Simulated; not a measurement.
# ZrRh3: response to strain, part 2 of 2

Aim: deform ZrRh3 (equal xx and yy strain of -2 %) and compute stress, forces and field gradients with LAPW, PAW and all-electron datasets made for the crystal.

DFT PBEsol; a database cell (COD). «Crystal datasets» are all-electron PAW datasets made for this crystal. The steps go on from the part before.

## (5) Datasets made for this crystal

The input, input.yaml:

```yaml
crystal:
  lattice:
    - [3.8416, 0.0, 0.0]
    - [0.0, 3.8416, 0.0]
    - [0.0, 0.0, 3.92]
  atoms:
    - { symbol: Zr, position: [0.0, 0.0, 0.0] }
    - { symbol: Rh, position: [0.0, 0.5, 0.5] }
    - { symbol: Rh, position: [0.5, 0.0, 0.5] }
    - { symbol: Rh, position: [0.5, 0.5, 0.0] }
kpoints:
  mp_grid: { grid: [9, 9, 9] }
scf:
  occupations: { method: fermi_dirac, width: 0.08 }
hamiltonian:
  xc: pbesol
  pseudopotentials: { kind: all_electron, datasets: crystal }
output:
  forces: true
  stress: true
  eigenvalues: true
  efg: { contact_densities: true }
```

Command:

```bash
> dft run input.yaml --threads 1 --pin off --max-ram 4096MiB --backend cpu --events-out ev --progress --plain --runs-dir out
```

What it wrote:

```text
hamiltonian.pseudopotentials.datasets: crystal makes datasets for this crystal and solves the spheres of its atoms anew in each pass: cutoff 280.0 eV, the density's 1120.0 eV; for an error of 0.50 meV an atom under PBE, 2.0 meV for the cell; an energy difference from a run of another recipe may be off by several times the error for the cell, under r2SCAN by more, where some 0.1 meV an atom stays at smaller errors; Zr in spheres of 1.355 Å, 12 of its electrons in bands; Rh in spheres of 1.355 Å, 17 of its electrons in bands
band count auto-derived: 41 (N_el = 63.0; filled up to band 32; 38 by the electrons, moments and atoms)
Zr, Rh: output.efg is read without spin–orbit coupling, which moves field gradients at and beside such atoms by some per cent and up to a factor of two; PAW files take it under magnetization.noncollinear and magnetization.spin_orbit
Engine: dft
Pseudopotentials: kind: all_electron
Pseudopotential: Zr, paw, valence charge 12, recommended cutoff 280 eV (normal), Koelling and Harmon's equation, gaussian nucleus
Pseudopotential: Rh, paw, valence charge 17, recommended cutoff 280 eV (normal), Koelling and Harmon's equation, gaussian nucleus
Functional definition: PBEsol
  exchange = pbesol_x
  correlation = pbesol_c
Crystal: 4 atoms, lattice volume = 57.851 Å³
Basis set: ecut = 280 eV, 619 PW (Γ), exchange–correlation on 48×48×48 points (8 copies of the dense FFT grid, shifted against one another)
Bands: 41, of which v1, the nominal top of the filled ones, is band 32 counted from 1 (31 counted from 0)
Symmetry: 16 space group operations
Space group: P4/mmm (ITA 123), of the structure as read, at distance tolerance 3.9e-5 Å
k-points: 75 of 729
Non-local potential: Zr, projectors of the file, l = 0: 2, l = 1: 2, l = 2: 2
Non-local potential: Rh, projectors of the file, l = 0: 2, l = 1: 2, l = 2: 2
PAW form: soft (Blöchl's): semilocal exchange-correlation on the pseudo side does not see the compensation charge
PAW one-centre angular grid: Zr, 590 points (default); XC on its mesh's 1887 points in the sphere
PAW one-centre angular grid: Rh, 590 points (default); XC on its mesh's 1873 points in the sphere
Initial density: superposition of atomic densities (neutral atoms: chi_scale 0, normalization atom)
Initial wavefunctions: pseudopotential atomic-orbital guess
Functional: x = pbesol(κ = 0.804, μ = 0.12345679012345678), c = pbesol(β = 0.046)
iter 1 solved again at ethr=2.56e-2 eV; its pass at ethr=1.00e-1 eV (dr2=1.61e1 eV) is discarded
SCF iter   1: F=—  HF=-488247.015083 eV  |F-HF|=—  |Δ(HF+E_count)|=         —  Δρ=1.57e-1  dr2=1.69e1  ethr=2.56e-2  ⟨swp⟩=2.0  Hψ=14925  notcnv=0
preconditioner: auto → Kerker (q_TF=auto, 2.767 Å⁻¹)  [metal: Δε(μ)=0.007 eV  Ē_g=11.048 eV  σ=0.080 eV  W_gap=0.02  n_scr=18 (ndim 8)  ℏωp=29.7 eV  f_vac=0.000  D(μ)=2.80/eV (n_scr^D=26)]
iter 2 solved again at ethr=1.63e-3 eV; its pass at ethr=2.56e-2 eV (dr2=1.03e0 eV) is discarded
SCF iter   2: F=—  HF=-488244.555462 eV  |F-HF|=—  |Δ(HF+E_count)|=    2.46e0  Δρ=4.35e-2  dr2=1.02e0  ethr=1.63e-3  ⟨swp⟩=2.7  Hψ=12348  notcnv=0  defer=1
SCF iter   3: F=—  HF=-488244.071669 eV  |F-HF|=—  |Δ(HF+E_count)|=   4.84e-1  Δρ=1.84e-2  dr2=1.95e-1  ethr=1.62e-3  ⟨swp⟩=2.0  Hψ=6141  notcnv=0
SCF iter   4: F=—  HF=-488244.214036 eV  |F-HF|=—  |Δ(HF+E_count)|=   1.42e-1  Δρ=2.07e-2  dr2=3.49e-1  ethr=3.09e-4  ⟨swp⟩=3.0  Hψ=8203  notcnv=0
SCF iter   5: F=—  HF=-488244.226717 eV  |F-HF|=—  |Δ(HF+E_count)|=   1.27e-2  Δρ=9.08e-3  dr2=7.02e-2  ethr=3.09e-4  ⟨swp⟩=3.0  Hψ=6442  notcnv=0
SCF iter   6: F=—  HF=-488244.217986 eV  |F-HF|=—  |Δ(HF+E_count)|=   8.73e-3  Δρ=4.19e-3  dr2=1.22e-2  ethr=1.11e-4  ⟨swp⟩=2.9  Hψ=6158  notcnv=0
SCF iter   7: F=—  HF=-488244.222067 eV  |F-HF|=—  |Δ(HF+E_count)|=   4.08e-3  Δρ=1.37e-3  dr2=1.46e-3  ethr=1.94e-5  ⟨swp⟩=2.0  Hψ=5507  notcnv=0
SCF iter   8: F=—  HF=-488244.222036 eV  |F-HF|=—  |Δ(HF+E_count)|=   3.14e-5  Δρ=4.23e-4  dr2=9.57e-5  ethr=2.31e-6  ⟨swp⟩=2.1  Hψ=6417  notcnv=0
SCF iter   9: F=—  HF=-488244.222014 eV  |F-HF|=—  |Δ(HF+E_count)|=   2.13e-5  Δρ=1.05e-4  dr2=6.49e-6  ethr=1.52e-7  ⟨swp⟩=2.9  Hψ=5598  notcnv=0
SCF iter  10: F=—  HF=-488244.222014 eV  |F-HF|=—  |Δ(HF+E_count)|=   6.04e-7  Δρ=5.20e-5  dr2=2.20e-6  ethr=1.03e-8  ⟨swp⟩=3.0  Hψ=6188  notcnv=0
SCF iter  11: F=—  HF=-488244.222014 eV  |F-HF|=—  |Δ(HF+E_count)|=   2.73e-7  Δρ=2.38e-5  dr2=4.93e-7  ethr=3.50e-9  ⟨swp⟩=2.0  Hψ=5508  notcnv=0
SCF iter  12: F=-488244.222013 eV  HF=-488244.222014 eV  |F-HF|=1.16e-8  |Δ(HF+E_count)|=   7.68e-8  Δρ=3.64e-6  dr2=1.26e-8  ethr=7.82e-10  ⟨swp⟩=2.2  Hψ=5521  notcnv=0
SCF 1 converged in 12 iterations: F = -488244.222035 eV  dr2 = 1.26e-8
  Residual-converged pass: ⟨swp⟩=3.1  Hψ=7100  notcnv=0  max |occ|·‖R‖ = 6.6e-6 eV (tolerance 6.7e-6 eV)  dr2=1.16e-8  dr2_onsite=4.75e-9  max |Δocc| = 4.1e-10
SCF converged after 12 iterations
Free energy (F): -488244.222035 eV
Harris-Foulkes:  -488244.222035 eV  (|F-HF|=1.16e-8)
Internal energy: -488244.155202 eV  (E = F + TS)
E sigma→0 (E₀):  -488244.188618 eV
Entropy (-TS):   -0.066833 eV (-16.708 meV/atom)
Past the cutoff: the bands carry plane waves up to 1.75 times it, of which those up to 1.5 times it add -0.000383 eV an atom, each by itself; the spheres take 0.000296 eV an atom off the energy for waves past 1.75 times it
By the cutoff:   a pressure is off by up to 0.008 GPa (1.2 times the spheres' own share and the shells' term, over an atom's volume, and 0.004 GPa: a bound that held against runs at twice the plane waves)
Past the cutoffs: a stress includes 0.0001 GPa for waves and charges beyond them, in addition to the slope of what the spheres take
In the spheres:  the bands' charges fall short by 7.2e-7 e at most (sound up to 1e-3)
Fermi energy:    23.634259 eV
--- Per-component energies (eV) ---
  The terms above E_closure are by the made datasets' own strengths, without shells solved beside the bands.
--- Forces (eV/Å), atoms counted from 1 ---
  atom   1  Zr     0.00000000     0.00000000     0.00000000
  atom   2  Rh    -0.00000000     0.00000000     0.00000000
  atom   3  Rh     0.00000000     0.00000000     0.00000000
  atom   4  Rh    -0.00000000     0.00000000     0.00000000
  max |Σ_I F_I| component: 1.10e-29 eV/Å
--- Stress (GPa, compression-positive) ---
        8.617880       0.000000       0.000000
        0.000000       8.617880       0.000000
        0.000000       0.000000       4.958823
  P = ⅓ Tr σ = 7.3982 GPa (73.982 kbar)
--- PAW observables at the nuclei: V_zz in 10²¹ V/m², potentials from the cell's mean, atoms counted from 1 ---
  atom   1  Zr V_zz =    -0.173304   η = 0.0000   by run symmetry: allowed
            electrostatic potential = -5935.010247 V   contact ρ = 489795.109358 e/Å³
  atom   2  Rh V_zz =    -4.252953   η = 0.0769   by run symmetry: allowed
            electrostatic potential = -7027.393290 V   contact ρ = 788712.075167 e/Å³
  atom   3  Rh V_zz =    -4.252953   η = 0.0769   by run symmetry: allowed
            electrostatic potential = -7027.393290 V   contact ρ = 788712.075169 e/Å³
  atom   4  Rh V_zz =    -5.171416   η = 0.0000   by run symmetry: allowed
            electrostatic potential = -7027.377506 V   contact ρ = 788712.477987 e/Å³
--- Band table (eV; the first three rows and the last of 75) ---
  k-point 0: bands = ["-54.6235", "-54.5382", "-54.5209", "-24.5040", "-22.7228", "-22.7228", "-22.7218", "-22.4826", "-22.4826", "-22.4670", "-22.2925", "-22.2818", "-22.2818", "-2.6260", "-2.6220", "-2.6220", "16.4249", "17.8218", "17.8384", "18.1373", "18.3831", "18.3831", "18.4040", "21.2643", "21.4718", "21.4718", "23.2368", "23.4628", "24.3058", "24.7559", "24.7559", "24.9166", "27.3080", "27.6032", "27.6919", "27.7136", "27.7136"]
  k-point 1: bands = ["-54.6210", "-54.5407", "-54.5209", "-24.5083", "-22.7156", "-22.7156", "-22.7063", "-22.4858", "-22.4858", "-22.4677", "-22.3036", "-22.2859", "-22.2859", "-2.6424", "-2.6251", "-2.6251", "16.5950", "17.9450", "17.9511", "18.2363", "18.4691", "18.5012", "18.5012", "21.1612", "21.5459", "21.5459", "23.1132", "23.4753", "24.1720", "24.3059", "24.3059", "24.9170", "26.3740", "27.4430", "27.4430", "27.5487", "27.8859"]
  k-point 2: bands = ["-54.6139", "-54.5478", "-54.5208", "-24.5190", "-22.6956", "-22.6956", "-22.6628", "-22.4957", "-22.4957", "-22.4694", "-22.3358", "-22.2963", "-22.2963", "-2.6835", "-2.6328", "-2.6328", "17.0791", "18.2510", "18.2927", "18.5155", "18.6585", "18.8498", "18.8498", "20.8769", "21.7429", "21.7429", "22.7772", "23.3540", "23.3540", "23.4643", "23.8216", "24.9178", "24.9475", "26.7660", "26.7660", "27.2113", "27.6687"]
  k-point 74: bands = ["-54.5729", "-54.5551", "-54.5532", "-24.4973", "-22.8150", "-22.7043", "-22.7017", "-22.6983", "-22.3465", "-22.3446", "-22.3138", "-22.3036", "-22.2707", "-2.6957", "-2.6909", "-2.6791", "18.1547", "18.2078", "18.2091", "18.6408", "20.6733", "20.7268", "20.8799", "21.3205", "21.4672", "21.5493", "21.7282", "21.9758", "23.8574", "23.8908", "23.9327", "24.3903", "25.1556", "25.7039", "25.7094", "27.0233", "27.0960"]
```

It took 52 s on 1 thread of Arm Neoverse V1, shared host; peak memory 0.96 GiB.

Read from it: pressure 7.40 GPa; no gap; Vzz Zr1 -0.17 (η = 0.00), Rh2 -4.25 (η = 0.08), Rh4 -5.17 (η = 0.00) (10²¹ V/m²).

## (6) Stress and forces compared

Stress (GPa, compression positive):

```
          method    xx    yy    zz    yz    xz    xy
            LAPW  8.62  8.62  4.96  0.00  0.00  0.00
             PAW  8.62  8.62  4.95  0.00  0.00  0.00
crystal datasets  8.62  8.62  4.96  0.00  0.00  0.00
```

| method | pressure (GPa) | Vzz Zr1 (10²¹ V/m²) | Vzz Rh2 (10²¹ V/m²) | Vzz Rh4 (10²¹ V/m²) | SCF cycles, by the record's count |
| --- | --- | --- | --- | --- | --- |
| LAPW | 7.40 | – | – | – | 12 |
| PAW | 7.40 | -0.18 | -4.22 | -5.13 | 6 |
| crystal datasets | 7.40 | -0.17 | -4.25 | -5.17 | 12 |

## (7) Summary of results

This closing draws on all 2 parts.

| quantity | value |
| --- | --- |
| pressure | LAPW 7.40, PAW 7.40, crystal datasets 7.40 GPa |
| largest shear or deviatoric stress (LAPW) | 2.44 GPa |

The largest part of the stress beyond the pressure is 2.44 GPa in size, in the zz component; the atoms are carried along and not relaxed. No run of the undeformed cell stands beside it, so pressure and stress hold what the given cell had before the change, as far as its symmetry allows. PAW: stress within 0.01 GPa of LAPW. Crystal datasets: stress within 0.01 GPa of LAPW.
